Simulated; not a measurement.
# Ionising americium step by step, Am⁷²⁺ to Am⁹⁴⁺

How much does each further electron of americium cost? Each ion is computed in its NIST ground configuration. Each value is a difference of total energies (Δ-SCF).

Method: non-relativistic Kohn-Sham, LDA (Slater exchange, Perdew-Wang correlation), spin-unpolarised, spherical densities, point nucleus. Code: a radial shooting solver on a logarithmic mesh, Libxc functionals.

**1. What is computed**

| Item | Value |
| --- | --- |
| element | americium (Z = 95) |
| charges | 72 to 94 |
| first configuration | [Ar] 3d5 |
| last configuration | 1s1 |

Outer shells as boxes (Hund's rule):

Am⁷²⁺
```
[Ar] core
3d [↑ ][↑ ][↑ ][↑ ][↑ ]
```

Am⁹⁴⁺
```
1s [↑ ]
```

In the logs a row gives level, spin channel, occupation and eigenvalue; Etot, Ekin, Encl (electron-nucleus), Eh (Hartree) and Exc are energies, all in hartree; err is the last residual, it the number of iterations.

**2. Am⁷²⁺, [Ar] 3d5**

Settings of this run:

```text
Z 95
configuration [Ar] 3d5 4s0 4p0
relativity non-relativistic
functional lda,pw
spin unpolarised
nucleus point
```

Log:

```text
1s      1   2.0000       -4144.84404991
2s      1   2.0000        -883.67024833
2p      1   6.0000        -863.83823245
3s      1   2.0000        -349.70615889
3p      1   6.0000        -341.07704661
3d      1   5.0000        -326.29612601
4s      1   0.0000        -185.81977690
4p      1   0.0000        -181.93678668
Etot -22114.178124855964
Ekin 22111.6920727105
Encl -46562.698262150225
Eh 2575.4903027693535
Exc -238.6622381855907
err 1.5705995788470675e-09
it 13
```

3d is the highest filled level (-8879.0 eV).

Radial moments (bohr):

```csv
level,occupation,energy (eV),<r>,outermost maximum (interpolated),90 % within,nodes
1s,2,-112787,0.01592,0.0106,0.0283,0
2s,2,-24046,0.06614,0.0570,0.101,1
2p,6,-23506,0.05573,0.0441,0.0897,0
3s,2,-9516.0,0.1577,0.150,0.228,2
3p,6,-9281.2,0.1486,0.140,0.219,1
3d,5,-8879.0,0.1276,0.108,0.194,0
4s,0,-5056.4,0.2926,0.296,0.411,3
4p,0,-4950.8,0.2855,0.288,0.405,2
```

Radial density 4πr²ρ:

```csv
r (bohr),4πr²ρ (e/bohr)
0.000530,1.965
0.000753,3.808
0.00108,7.353
0.00154,13.63
0.00218,24.38
0.00313,41.87
0.00445,65.99
0.00633,93.90
0.00907,116.8
0.0129,122.3
0.0183,114.1
0.0263,120.1
0.0374,152.5
0.0531,157.2
0.0761,111.8
0.108,105.2
0.154,95.72
0.221,29.48
0.314,1.941
```

**3. Am⁷³⁺, [Ar] 3d4**

Settings of this run:

```text
Z 95
configuration [Ar] 3d4
relativity non-relativistic
functional lda,pw
spin unpolarised
nucleus point
```

Log:

```text
1s      1   2.0000       -4153.47996188
2s      1   2.0000        -891.85083708
2p      1   6.0000        -872.19289868
3s      1   2.0000        -355.62675629
3p      1   6.0000        -347.21153906
3d      1   4.0000        -333.00918221
Etot -21784.52934957365
Ekin 21782.14926516676
Encl -45746.288170067855
Eh 2410.2315077495496
Exc -230.62195242210498
err 1.6726544362477083e-09
it 13
```

Removing an electron from Am⁷²⁺ costs 8970.2 eV. The top filled level is 3d, -9061.6 eV.

**4. Am⁷⁴⁺, [Ar] 3d3**

Settings of this run:

```text
Z 95
configuration [Ar] 3d3 4s0 4p0
relativity non-relativistic
functional lda,pw
spin unpolarised
nucleus point
```

Log:

```text
1s      1   2.0000       -4162.20036229
2s      1   2.0000        -900.09579356
2p      1   6.0000        -880.61877121
3s      1   2.0000        -361.58080426
3p      1   6.0000        -353.38317267
3d      1   3.0000        -339.76809609
4s      1   0.0000        -193.39506198
4p      1   0.0000        -189.70551982
Etot -21448.144471501142
Ekin 21445.870060357316
Encl -44921.88279890944
Eh 2250.540562355802
Exc -222.67229530481967
err 1.2125590648798209e-09
it 13
```

E(Am⁷⁴⁺) − E(Am⁷³⁺) = 9153.5 eV. The top filled level is 3d, -9245.6 eV.

**5. Am⁷⁵⁺, [Ar] 3d2**

Settings of this run:

```text
Z 95
configuration [Ar] 3d2 4s0 4p0
relativity non-relativistic
functional lda,pw
spin unpolarised
nucleus point
```

Log:

```text
1s      1   2.0000       -4171.00510348
2s      1   2.0000        -908.40381173
2p      1   6.0000        -889.11494925
3s      1   2.0000        -367.56745239
3p      1   6.0000        -359.59090041
3d      1   2.0000        -346.57130051
4s      1   0.0000        -197.22291171
4p      1   0.0000        -193.63469847
Etot -21104.978389712844
Ekin 21102.80930367671
Encl -44089.49531015361
Eh 2096.533583669503
Exc -214.82596690544506
err 8.402291422417263e-10
it 13
```

Ionisation energy of Am⁷⁴⁺: 9338.0 eV. 3d is the highest filled level (-9430.7 eV).

**6. Am⁷⁶⁺, [Ar] 3d1**

Settings of this run:

```text
Z 95
configuration [Ar] 3d1
relativity non-relativistic
functional lda,pw
spin unpolarised
nucleus point
```

Log:

```text
1s      1   2.0000       -4179.89402082
2s      1   2.0000        -916.77333086
2p      1   6.0000        -897.68036735
3s      1   2.0000        -373.58567627
3p      1   6.0000        -365.83343548
3d      1   1.0000        -353.41684702
Etot -20754.987750565328
Ekin 20752.923578839233
Encl -43249.140407725004
Eh 1948.3264228696241
Exc -207.09734454918026
err 5.774899236532186e-10
it 13
```

Ionisation energy of Am⁷⁵⁺: 9523.7 eV. Highest occupied level: 3d at -9617.0 eV.

**7. Am⁷⁷⁺, [Ar]**

Settings of this run:

```text
Z 95
configuration [Ar]
relativity non-relativistic
functional lda,pw
spin unpolarised
nucleus point
```

Log:

```text
1s      1   2.0000       -4188.86692720
2s      1   2.0000        -925.20243214
2p      1   6.0000        -906.31373004
3s      1   2.0000        -379.63420920
3p      1   6.0000        -372.10915312
Etot -20398.131402816434
Ekin 20396.171660025797
Encl -42400.8348212039
Eh 1806.0347013866376
Exc -199.5029430249706
err 3.673932047989713e-10
it 13
```

Ionisation energy of Am⁷⁶⁺: 9710.6 eV. The top filled level is 3p, -10125.6 eV.

**8. Am⁷⁸⁺, [Ne] 3s2 3p5**

Settings of this run:

```text
Z 95
configuration [Ne] 3s2 3p5
relativity non-relativistic
functional lda,pw
spin unpolarised
nucleus point
```

Log:

```text
1s      1   2.0000       -4197.80574290
2s      1   2.0000        -932.75836274
2p      1   6.0000        -914.13383555
3s      1   2.0000        -385.33405178
3p      1   5.0000        -378.00458723
Etot -20023.07586790915
Ekin 20021.21648109078
Encl -41531.90860761666
Eh 1679.9425846204554
Exc -192.32632600372852
err 3.1285620299056275e-10
it 13
```

Removing an electron from Am⁷⁷⁺ costs 10205.8 eV. 3p is the highest filled level (-10286.0 eV).

**9. Am⁷⁹⁺, [Ne] 3s2 3p4**

Settings of this run:

```text
Z 95
configuration [Ne] 3s2 3p4
relativity non-relativistic
functional lda,pw
spin unpolarised
nucleus point
```

Log:

```text
1s      1   2.0000       -4206.80939189
2s      1   2.0000        -940.35662411
2p      1   6.0000        -922.00098064
3s      1   2.0000        -391.04488674
3p      1   4.0000        -383.91415728
Etot -19642.117501273475
Ekin 19640.357639752936
Encl -40656.38225765759
Eh 1559.2162870155644
Exc -185.30917038438108
err 2.6502339012824607e-10
it 13
```

Ionisation energy of Am⁷⁸⁺: 10366.4 eV. 3p is the highest filled level (-10446.8 eV).

**10. Am⁸⁰⁺, [Ne] 3s2 3p3**

Settings of this run:

```text
Z 95
configuration [Ne] 3s2 3p3
relativity non-relativistic
functional lda,pw
spin unpolarised
nucleus point
```

Log:

```text
1s      1   2.0000       -4215.87757377
2s      1   2.0000        -947.99640589
2p      1   6.0000        -929.91459255
3s      1   2.0000        -396.76182472
3p      1   3.0000        -389.83307727
Etot -19255.244411274423
Ekin 19253.583091372617
Encl -39774.2774175427
Eh 1443.9234075613215
Exc -178.47349266566403
err 2.3118440980571042e-10
it 13
```

Ionisation energy of Am⁷⁹⁺: 10527.4 eV. Highest occupied level: 3p at -10607.9 eV.

**11. Am⁸¹⁺, [Ne] 3s2 3p2**

Settings of this run:

```text
Z 95
configuration [Ne] 3s2 3p2
relativity non-relativistic
functional lda,pw
spin unpolarised
nucleus point
```

Log:

```text
1s      1   2.0000       -4225.00993036
2s      1   2.0000        -955.67662057
2p      1   6.0000        -937.87393094
3s      1   2.0000        -402.47748754
3p      1   2.0000        -395.75415697
Etot -18862.450579948618
Ekin 18860.886611727452
Encl -38885.62166225787
Eh 1334.131687580812
Exc -171.8472169990098
err 2.1402578702938307e-10
it 13
```

Removing an electron from Am⁸⁰⁺ costs 10688.5 eV. The top filled level is 3p, -10769.0 eV.

**12. Am⁸²⁺, [Ne] 3s2 3p1**

Settings of this run:

```text
Z 95
configuration [Ne] 3s2 3p1 4s0 3d0
relativity non-relativistic
functional lda,pw
spin unpolarised
nucleus point
```

Log:

```text
1s      1   2.0000       -4234.20601697
2s      1   2.0000        -963.39570133
2p      1   6.0000        -945.87797220
3s      1   2.0000        -408.17978607
3p      1   1.0000        -401.66567887
4s      1   0.0000        -223.99859255
3d      1   0.0000        -391.98848780
Etot -18463.73918486449
Ekin 18462.271083575288
Encl -37990.45188289401
Eh 1229.909140136342
Exc -165.46752568210556
err 2.0586574691695093e-10
it 13
```

E(Am⁸²⁺) − E(Am⁸¹⁺) = 10849.5 eV. The top filled level is 3p, -10929.9 eV.

**13. Am⁸³⁺, [Ne] 3s2**

Settings of this run:

```text
Z 95
configuration [Ne] 3s2
relativity non-relativistic
functional lda,pw
spin unpolarised
nucleus point
```

Log:

```text
1s      1   2.0000       -4243.46524744
2s      1   2.0000        -971.15113953
2p      1   6.0000        -953.92514979
3s      1   2.0000        -413.84628260
Etot -18059.129355777535
Ekin 18057.755176690454
Encl -37088.82114403168
Eh 1131.3242834106522
Exc -159.3876718469616
err 1.9142038479002938e-10
it 13
```

Ionisation energy of Am⁸²⁺: 11010.0 eV. 3s is the highest filled level (-11261.3 eV).

**14. Am⁸⁴⁺, [Ne] 3s1**

Settings of this run:

```text
Z 95
configuration [Ne] 3s1 3p0 4s0
relativity non-relativistic
functional lda,pw
spin unpolarised
nucleus point
```

Log:

```text
1s      1   2.0000       -4252.06607627
2s      1   2.0000        -978.49486373
2p      1   6.0000        -961.49000360
3s      1   1.0000        -419.21208961
3p      1   0.0000        -413.11643413
4s      1   0.0000        -231.54954965
Etot -17642.585458210364
Ekin 17641.29972382783
Encl -36174.07772470671
Eh 1044.228063763794
Exc -154.03552109527823
err 1.5703165276448598e-10
it 13
```

Removing an electron from Am⁸³⁺ costs 11334.7 eV. 3s is the highest filled level (-11407.3 eV).

**15. Am⁸⁵⁺, [Ne]**

Settings of this run:

```text
Z 95
configuration [Ne]
relativity non-relativistic
functional lda,pw
spin unpolarised
nucleus point
```

Log:

```text
1s      1   2.0000       -4260.71153604
2s      1   2.0000        -985.85090200
2p      1   6.0000        -969.07875048
Etot -17220.847907822765
Ekin 17219.64350666223
Encl -35253.76579398528
Eh 962.6364047144041
Exc -149.36202521411786
err 1.7795777913163375e-08
it 12
```

E(Am⁸⁵⁺) − E(Am⁸⁴⁺) = 11476.1 eV. 2p is the highest filled level (-26370 eV).

**16. Am⁸⁶⁺, [He] 2s2 2p5**

Settings of this run:

```text
Z 95
configuration [He] 2s2 2p5
relativity non-relativistic
functional lda,pw
spin unpolarised
nucleus point
```

Log:

```text
1s      1   2.0000       -4281.96382113
2s      1   2.0000        -999.99956685
2p      1   5.0000        -984.73880548
Etot -16243.943458435258
Ekin 16242.863260400407
Encl -33153.27585999547
Eh 800.7093148227175
Exc -134.24017366291673
err 1.3567638627377193e-08
it 12
```

E(Am⁸⁶⁺) − E(Am⁸⁵⁺) = 26583 eV. The top filled level is 2p, -26796 eV.

**17. Am⁸⁷⁺, [He] 2s2 2p4**

Settings of this run:

```text
Z 95
configuration [He] 2s2 2p4
relativity non-relativistic
functional lda,pw
spin unpolarised
nucleus point
```

Log:

```text
1s      1   2.0000       -4303.35130363
2s      1   2.0000       -1014.18175868
2p      1   4.0000       -1000.44383264
Etot -15251.35524642537
Ekin 15250.398244433802
Encl -31036.194907648773
Eh 654.0714792669935
Exc -119.63006247739239
err 7.904807244724238e-09
it 12
```

E(Am⁸⁷⁺) − E(Am⁸⁶⁺) = 27010 eV. Highest occupied level: 2p at -27223 eV.

**18. Am⁸⁸⁺, [He] 2s2 2p3**

Settings of this run:

```text
Z 95
configuration [He] 2s2 2p3
relativity non-relativistic
functional lda,pw
spin unpolarised
nucleus point
```

Log:

```text
1s      1   2.0000       -4324.86735648
2s      1   2.0000       -1028.38341467
2p      1   3.0000       -1016.17583632
Etot -14243.046696184014
Ekin 14242.211679722583
Encl -28902.592690089972
Eh 522.9418038884241
Exc -105.6074897050494
err 5.824114350251785e-09
it 12
```

Ionisation energy of Am⁸⁷⁺: 27437 eV. Highest occupied level: 2p at -27652 eV.

**19. Am⁸⁹⁺, [He] 2s2 2p2**

Settings of this run:

```text
Z 95
configuration [He] 2s2 2p2
relativity non-relativistic
functional lda,pw
spin unpolarised
nucleus point
```

Log:

```text
1s      1   2.0000       -4346.50231468
2s      1   2.0000       -1042.58282670
2p      1   2.0000       -1031.90681899
Etot -13219.003708870461
Ekin 13218.289187230832
Encl -26752.560691256047
Eh 407.5385256949983
Exc -92.27073054024343
err 1.5006102823201826e-08
it 10
```

Ionisation energy of Am⁸⁸⁺: 27866 eV. 2p is the highest filled level (-28080 eV).

**20. Am⁹⁰⁺, [He] 2s2 2p1**

Settings of this run:

```text
Z 95
configuration [He] 2s2 2p1 3s0 3p0
relativity non-relativistic
functional lda,pw
spin unpolarised
nucleus point
```

Log:

```text
1s      1   2.0000       -4368.24067354
2s      1   2.0000       -1056.74307719
2p      1   1.0000       -1047.58860235
3s      1   0.0000        -462.37216790
3p      1   0.0000        -459.34159390
Etot -12179.248983212314
Ekin 12178.653051843014
Encl -24586.226331088834
Eh 308.07920719665174
Exc -79.75491116314493
err 1.11193690807316e-08
it 9
```

Removing an electron from Am⁸⁹⁺ costs 28293 eV. 2p is the highest filled level (-28506 eV).

**21. Am⁹¹⁺, [He] 2s2**

Settings of this run:

```text
Z 95
configuration [He] 2s2
relativity non-relativistic
functional lda,pw
spin unpolarised
nucleus point
```

Log:

```text
1s      1   2.0000       -4390.05326160
2s      1   2.0000       -1070.79069586
Etot -11123.874063722104
Ekin 11123.394135089487
Encl -22403.78492369308
Eh 224.78089827157783
Exc -68.2641733900866
err 1.967132591337646e-09
it 10
```

Ionisation energy of Am⁹⁰⁺: 28718 eV. The top filled level is 2s, -29138 eV.

**22. Am⁹²⁺, [He] 2s1**

Settings of this run:

```text
Z 95
configuration [He] 2s1
relativity non-relativistic
functional lda,pw
spin unpolarised
nucleus point
```

Log:

```text
1s      1   2.0000       -4409.10994971
2s      1   1.0000       -1083.36008775
Etot -10046.751029684197
Ekin 10046.378622232667
Encl -20199.092830374775
Eh 164.58877258645032
Exc -58.62559412853913
err 7.682433496808029e-09
it 9
```

E(Am⁹²⁺) − E(Am⁹¹⁺) = 29310 eV. The top filled level is 2s, -29480 eV.

**23. Am⁹³⁺, [He]**

Settings of this run:

```text
Z 95
configuration [He]
relativity non-relativistic
functional lda,pw
spin unpolarised
nucleus point
```

Log:

```text
1s      1   2.0000       -4428.17492390
Etot -8957.662168163157
Ekin 8957.38692609894
Encl -17982.2381592175
Eh 118.2363286652585
Exc -51.04726370985436
err 1.2114571546891387e-11
it 13
```

E(Am⁹³⁺) − E(Am⁹²⁺) = 29636 eV. Highest occupied level: 1s at -120497 eV.

**24. Am⁹⁴⁺, 1s1**

Settings of this run:

```text
Z 95
configuration 1s1
relativity non-relativistic
functional lda,pw
spin unpolarised
nucleus point
```

Log:

```text
1s      1   1.0000       -4480.27816506
Etot -4503.190215759633
Ekin 4503.05937235067
Encl -9015.553246008963
Eh 29.650826206321376
Exc -20.347168307661384
err 9.772664391882633e-09
it 11
```

E(Am⁹⁴⁺) − E(Am⁹³⁺) = 121212 eV. The top filled level is 1s, -121915 eV.

**25. All runs together**

```csv
species,configuration,Δ-SCF (eV),−ε(HOMO) (eV),NIST (eV),error (%)
Am⁷²⁺,[Ar] 3d5,8970.2,8879.0,8950 (theory),+0.2
Am⁷³⁺,[Ar] 3d4,9153.5,9061.6,9380 (theory),-2.4
Am⁷⁴⁺,[Ar] 3d3,9338.0,9245.6,9560 (theory),-2.3
Am⁷⁵⁺,[Ar] 3d2,9523.7,9430.7,9770 (theory),-2.5
Am⁷⁶⁺,[Ar] 3d1,9710.6,9617.0,9960 (theory),-2.5
Am⁷⁷⁺,[Ar],10205.8,10125.6,10490 (theory),-2.7
Am⁷⁸⁺,[Ne] 3s2 3p5,10366.4,10286.0,10650 (theory),-2.7
Am⁷⁹⁺,[Ne] 3s2 3p4,10527.4,10446.8,10830 (theory),-2.8
Am⁸⁰⁺,[Ne] 3s2 3p3,10688.5,10607.9,11000 (theory),-2.8
Am⁸¹⁺,[Ne] 3s2 3p2,10849.5,10769.0,12400 (theory),-12.5
Am⁸²⁺,[Ne] 3s2 3p1,11010.0,10929.9,12600 (theory),-12.6
Am⁸³⁺,[Ne] 3s2,11334.7,11261.3,13000 (theory),-12.8
Am⁸⁴⁺,[Ne] 3s1,11476.1,11407.3,13190 (theory),-13.0
Am⁸⁵⁺,[Ne],26583,26370,27110 (theory),-1.9
Am⁸⁶⁺,[He] 2s2 2p5,27010,26796,27550 (theory),-2.0
Am⁸⁷⁺,[He] 2s2 2p4,27437,27223,28040 (theory),-2.1
Am⁸⁸⁺,[He] 2s2 2p3,27866,27652,28500 (theory),-2.2
Am⁸⁹⁺,[He] 2s2 2p2,28293,28080,33700 (theory),-16.0
Am⁹⁰⁺,[He] 2s2 2p1,28718,28506,34300 (theory),-16.3
Am⁹¹⁺,[He] 2s2,29310,29138,35100 (theory),-16.5
Am⁹²⁺,[He] 2s1,29636,29480,35549 (theory),-16.6
Am⁹³⁺,[He],121212,120497,139770 (theory),-13.3
Am⁹⁴⁺,1s1,122538,121915,142154 (theory),-13.8
```

In words: Reference values: NIST Atomic Spectra Database (exp. measured, semi-emp. semi-empirical, theory a theoretical value adopted there). Per unit of the charge left behind, the cost jumps most at Am⁹³⁺ ([He]): from 29636 to 121212 eV. There the highest level belongs to another shell. Minus the highest eigenvalue gives 99 to 99 % of the Δ-SCF value along the ladder. Relativity is left out here, which matters for elements this heavy. Spin polarisation and multiplet splitting are left out, so open shells lie too high by an amount that depends on their filling.

Timing: 23 timed runs behind this took 0.01 to 0.05 s of wall time each (median 0.04 s), on one thread (processor not recorded).
